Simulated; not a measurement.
**BaS: optics inputs, tried as typed**

Which of these optics inputs for BaS end well? Each is run as it stands.

Program: an electronic-structure code. Level of theory: plane waves, PAW; the settings change from run to run, as each input shows. These are calculated values, not measurements.

1 further run of the same task is left out (it didn't finish). Runs told in other sessions of the task aren't counted.

### 1 The structure to begin with

The structure is cubic, space group Fm-3m (No. 225). Conventional cell: a = 6.424 Å, b = 6.424 Å, c = 6.424 Å, α = 90.00°, β = 90.00°, γ = 90.00°. Ba (site symmetry m-3m) is surrounded by 6 S at 3.21 Å. S (site symmetry m-3m) is surrounded by 6 Ba at 3.21 Å.

As a file:

```cif
data_structure
_symmetry_space_group_name_H-M 'P 1'
_symmetry_Int_Tables_number 1
_cell_length_a 4.5423
_cell_length_b 4.5423
_cell_length_c 4.5423
_cell_angle_alpha 60.000
_cell_angle_beta 60.000
_cell_angle_gamma 60.000
_cell_volume 66.27
loop_
_atom_site_label
_atom_site_type_symbol
_atom_site_fract_x
_atom_site_fract_y
_atom_site_fract_z
_atom_site_occupancy
Ba1 Ba 0.00000 0.00000 0.00000 1
S1 S 0.50000 0.50000 0.50000 1
```

Cell and atoms come from an earlier r2SCAN relaxation. No run includes spin-orbit coupling, which matters for Ba.

For scale, an earlier run with the standard settings (PBE, 6×6×6, gaussian width 0.1 eV, scissors 0 eV) gave ε∞ 5.18; tallest peak of ε₂: 8.5 at 6.55 eV.

### 2 Run 1

The input, input.yaml:

```yaml
crystal:
  lattice:
    - [0.0, 3.2119099264, 3.2119099264]
    - [3.2119099264, 0.0, 3.2119099264]
    - [3.2119099264, 3.2119099264, 0.0]
  atoms:
    - { symbol: Ba, position: [0.0, 0.0, 0.0] }
    - { symbol: S, position: [0.5, 0.5, 0.5] }
kpoints:
  mp_grid: { grid: [4, 4, 4] }
hamiltonian:
  xc: r2scan
scf:
  occupations: { method: fixed }
output:
  optics:
    e_range: [2, 30]
    de: 0.1
    sigma: 0.25
    scissors: 0
    scheme: fermi_dirac
    bands: { spectra_wanted_up_to: 30 }
  write_density: true
  write_potential: true
  elf: true
  volumetric_format: npy
```

Started as:

```bash
dft run input.yaml --threads 4 --pin off --max-ram 3686MiB --backend cpu --events-out ev --progress --plain --runs-dir out
```

The program printed:

```text
Warning: RAYON_NUM_THREADS=4 ignored (pool sized by the plan → 4); use --threads N
Engine: dft, aarch64-unknown-linux-gnu
Pseudopotentials: kind: paw
Pseudopotential: Ba, paw, valence charge 10, recommended cutoff 500 eV (meta_gga), Ba.paw
Pseudopotential: S, paw, valence charge 6, recommended cutoff 500 eV (meta_gga), S.paw
Functional definition: r2SCAN
  parameter k0 = 0.174
  parameter k1 = 0.065
  parameter a1 = 4.9479
  exchange = r2scan_x(k0 = k0, k1 = k1, a1 = a1)
  correlation = r2scan_c
Crystal: 2 atoms, lattice volume = 66.270 Å³
Basis set: ecut = 500 eV, 1687 PW (Γ), exchange–correlation on 144×144×144 points (64 copies of the dense FFT grid, shifted against one another)
Bands: 12, of which v1, the nominal top of the filled ones, is band 8 counted from 1 (7 counted from 0)
Symmetry: 48 space group operations
Space group: Fm-3m (ITA 225), of the structure as read, at distance tolerance 4.0e-5 Å
k-points: 8 of 64
Non-local potential: Ba, projectors of the file, l = 0: 3, l = 1: 2, l = 2: 2, l = 3: 2
Non-local potential: S, projectors of the file, l = 0: 2, l = 1: 2, l = 2: 2
PAW form: soft (Blöchl's): semilocal exchange-correlation on the pseudo side does not see the compensation charge
PAW frozen core: Ba, regenerated for the run's functional (the file was generated under x = pbe(κ = 0.804, μ = 0.2195149727645171), c = pbe(β = 0.06672455060314922))
PAW frozen core: S, regenerated for the run's functional (the file was generated under x = pbe(κ = 0.804, μ = 0.2195149727645171), c = pbe(β = 0.06672455060314922))
PAW one-centre angular grid: Ba, 302 points (default); XC on 160 Gauss nodes
PAW one-centre angular grid: S, 302 points (default); XC on 160 Gauss nodes
Initial density: superposition of atomic densities (neutral atoms: chi_scale 0, normalization atom), corrected by the library's trained network
Initial wavefunctions: pseudopotential atomic-orbital guess
Functional: x = r2scan, c = r2scan; τ floored in thin density (d = 2e-4 eV/Å³)
SCF iter   1: F=—  HF=-6875.077189 eV  |F-HF|=—  |Δ(HF+E_count)|=         —  Δρ=3.90e-3  dr2=1.01e-2  dr2_τ=5.32e-3  ethr=1.77e-3  ⟨swp⟩=6.0  Hψ=585  notcnv=0  defer=11
preconditioner: auto → none  [insulator: Δε(μ)=2.622 eV  Ē_g=12.678 eV  n_scr=14 (ndim 8)  ℏωp=17.1 eV  f_vac=0.000  ε∞_Penn≈2.8]
SCF iter   2: F=—  HF=-6875.128189 eV  |F-HF|=—  |Δ(HF+E_count)|=   5.10e-2  Δρ=1.76e-3  dr2=1.14e-3  dr2_τ=1.60e-4  ethr=6.33e-5  ⟨swp⟩=3.0  Hψ=262  notcnv=0  defer=13
SCF iter   3: F=—  HF=-6875.128433 eV  |F-HF|=—  |Δ(HF+E_count)|=   2.44e-4  Δρ=5.30e-4  dr2=1.51e-4  dr2_τ=1.64e-5  ethr=7.12e-6  ⟨swp⟩=2.4  Hψ=176  notcnv=0  defer=13
SCF iter   4: F=—  HF=-6875.128472 eV  |F-HF|=—  |Δ(HF+E_count)|=   3.88e-5  Δρ=1.74e-4  dr2=2.07e-5  dr2_τ=2.14e-6  ethr=9.45e-7  ⟨swp⟩=2.6  Hψ=156  notcnv=0  defer=13
SCF iter   5: F=—  HF=-6875.128473 eV  |F-HF|=—  |Δ(HF+E_count)|=   6.20e-7  Δρ=2.39e-5  dr2=2.63e-7  dr2_τ=1.55e-8  ethr=1.29e-7  ⟨swp⟩=2.1  Hψ=126  notcnv=0  defer=5
SCF iter   6: F=—  HF=-6875.128473 eV  |F-HF|=—  |Δ(HF+E_count)|=   6.97e-7  Δρ=3.92e-6  dr2=8.50e-9  dr2_τ=7.52e-10  ethr=1.65e-9  ⟨swp⟩=2.0  Hψ=160  notcnv=0  defer=2
SCF iter   7: F=—  HF=-6875.128473 eV  |F-HF|=—  |Δ(HF+E_count)|=   2.23e-9  Δρ=1.24e-6  dr2=1.02e-9  dr2_τ=3.58e-11  ethr=5.32e-11  ⟨swp⟩=2.4  Hψ=163  notcnv=0  defer=2
SCF iter   8: F=—  HF=-6875.128473 eV  |F-HF|=—  |Δ(HF+E_count)|=   1.09e-9  Δρ=1.53e-7  dr2=1.93e-11  dr2_τ=5.59e-13  ethr=6.36e-12  ⟨swp⟩=3.0  Hψ=160  notcnv=0  defer=2
SCF iter   9: F=-6875.128473 eV  HF=-6875.128473 eV  |F-HF|=2.73e-12  |Δ(HF+E_count)|=  1.36e-11  Δρ=8.82e-9  dr2=3.54e-14  dr2_τ=3.95e-15  ethr=1.00e-12  ⟨swp⟩=5.5  Hψ=493  notcnv=0
SCF 1 converged in 9 iterations: F = -6875.128473 eV  dr2 = 3.54e-14
NSCF: frozen V_eff on 8 k-points
Optics k sum: 0 of 8 k-points
[...]
NSCF: frozen V_eff on 1 k-points
output.optics: what the bands over the 60 summed would add to eps1, eps2 and the energy-loss function is held between a lower and an upper bound (5 Lanczos steps). eps1, eps2 and their loss function (loss_summed_bands) are given on every row as the summed bands alone make them. Along an axis, on a row where the two bounds hold the loss function to about 1 % of the greater of itself and 0.5 % of |1/eps|, its cell (loss_completed) is given, with the completed eps1 and eps2 that it is formed of (a cell that is left empty reads nan in the table and null in the record). The two bounds hold it so along every axis on all 281 rows up to 30.000 eV. The run works to bound the rows up to 30.000 eV and no higher ones: a peak of the loss function over that energy may be left empty with no warning. To have the run work for it, set output.optics.bands.spectra_wanted_up_to to a higher energy. perfect_screening_sum, loss_f_sum_n_eff and, beside carriers, perfect_screening_limit are those of loss_summed_bands: over the bounded function the two sums would run over rows that are not all bounded, and lack what the bands left out lay past the top of the energy grid. Bounded is said of the bands left out alone, which are those that the basis at basis.ecutwfc holds: it says nothing of that cutoff, of the k-point mesh, of what the sum inside its cells errs by (eps2_relative_error), of the factors of all_electron_strengths, nor of how far the SCF is converged. The bands left out are taken at the k-points, and what their mean over the points' cells stands off that by is in neither bound: the run's estimate of it, which the test of a row counts in, is 0.03 % of |eps| at the most among the values given; where the mean stood off by over 0.5 % the points' spread read 0.1 to 3 times that
SCF converged after 9 iterations
Free energy (F): -6875.128473 eV
Harris-Foulkes:  -6875.128473 eV  (|F-HF|=2.73e-12)
Internal energy: -6875.128473 eV  (E = F + TS)
E sigma→0 (E₀):  -6875.128473 eV
Fermi energy:    5.400396 eV
--- Per-component energies (eV) ---
  E_band       = -61.828794
  E_kinetic    = 276.017508
  E_local      = -407.142482  (includes V_loc(G=0)·N_el)
  E_nonlocal   = 83.692845
  E_hartree    = 129.004991
  E_xc         = -250.195822
  E_vxc        = -243.778041  (∫ρ·V_xc dr)
  E_paw        = -5861.035785  (= ΣΔE_a)
  E_vpaw       = -40.316714  (= ΣTr[D̂ρ^β])
  E_aug_tail   = 0.000000  (compensation charges beyond the density's cutoff)
  E_vtau       = 11.688108  (kinetic-family band-sum trace: ∫τ·v_τ [+ j·A + Jᵃ·Aᵃ] dr)
  E_ewald      = -845.430378
  E_core_change = -0.039351  (= ΣΔE_core)
  E_smearing   = -0.000000  (= −TS)
  E_closure    = 0.000000  (closes the sum)
  Σ components = -6875.128473   (vs F -6875.128473, Δ=0.00e0)
--- Band table (eV; the first three rows and the last of 8) ---
  k-point 0: bands = ["-21.3397", "-5.9977", "-5.9977", "-5.9977", "-5.3031", "5.4004", "5.4004", "5.4004", "9.6224", "9.7863", "9.7863", "9.7863"]
  k-point 1: bands = ["-21.3179", "-6.7529", "-6.0146", "-6.0146", "-4.5002", "4.3505", "4.8437", "4.8437", "9.9307", "10.6436", "10.6436", "11.3562"]
  k-point 2: bands = ["-21.2959", "-7.1633", "-6.0312", "-6.0312", "-4.0367", "3.5978", "4.4162", "4.4162", "11.3431", "11.4549", "12.2744", "12.2744"]
  k-point 7: bands = ["-21.2827", "-6.5547", "-6.3209", "-6.3209", "-4.6522", "4.3720", "4.9674", "4.9674", "10.0948", "10.0948", "12.3046", "12.9236"]
```

Run time: 4.7 s. Hardware: 4 threads of Arm Neoverse V2, shared host; peak memory 0.68 GiB.

optics.tsv begins:

```
# eps_inf(xx yy zz) = 4.673278 4.673278 4.673278
# eps_inf_bands = all
# eps_inf_summed_bands(xx yy zz) = 4.668943 4.668943 4.668943
# eps_inf_completed(xx yy zz) = 4.673278 4.673278 4.673278
# eps2_relative_error = 0.0030
# eps_inf_relative_error = 0.0038
# f_sum_n_eff(xx yy zz) = 16.113420 16.113420 16.113420 of n_electrons = 16.000000
# n_bands = 60
# n_bands_set_by = photon_energy
# valid_up_to_ev = 35.528241
# least_direct_gap_ev = 2.689189e0 at k(fractional) = 0.000000 -0.500000 -0.500000, k_point = 6, channel = 0, bands = 7 8 (counted from 0)
```

The dielectric function from optics.tsv (isotropic), one row in 7 (narrow peaks fall between the rows):

```csv
E (eV),ε₂ xx,ε₁ xx
2.00,0.07,5.32
2.70,0.67,6.04
3.40,1.70,6.04
4.10,2.37,5.96
4.80,3.21,5.89
5.50,4.54,5.77
6.20,6.19,4.37
6.90,6.63,2.19
7.60,5.75,-0.07
8.30,4.00,-1.06
9.00,2.59,-0.70
9.70,2.15,-0.39
10.40,1.55,-0.45
11.10,0.92,-0.07
11.80,0.57,0.52
12.50,0.64,1.24
13.20,1.24,1.42
13.90,1.30,1.35
14.60,1.62,1.43
15.30,1.85,1.16
16.00,1.81,0.88
16.70,1.70,0.90
17.40,1.95,0.95
18.10,2.36,0.65
18.80,2.36,-0.28
19.50,1.65,-0.73
20.20,0.99,-0.59
20.90,0.82,-0.36
21.60,0.71,-0.26
22.30,0.57,-0.30
23.00,0.31,-0.19
23.70,0.20,0.04
24.40,0.23,0.16
25.10,0.21,0.20
25.80,0.20,0.25
26.50,0.15,0.28
27.20,0.10,0.34
27.90,0.07,0.41
28.60,0.06,0.48
29.30,0.09,0.56
30.00,0.15,0.57
```

Tallest peaks of ε₂: 6.6 at 6.90 eV, 1.9 at 15.60 eV, 2.5 at 18.50 eV.

(Part 1 of 2 ends here.)
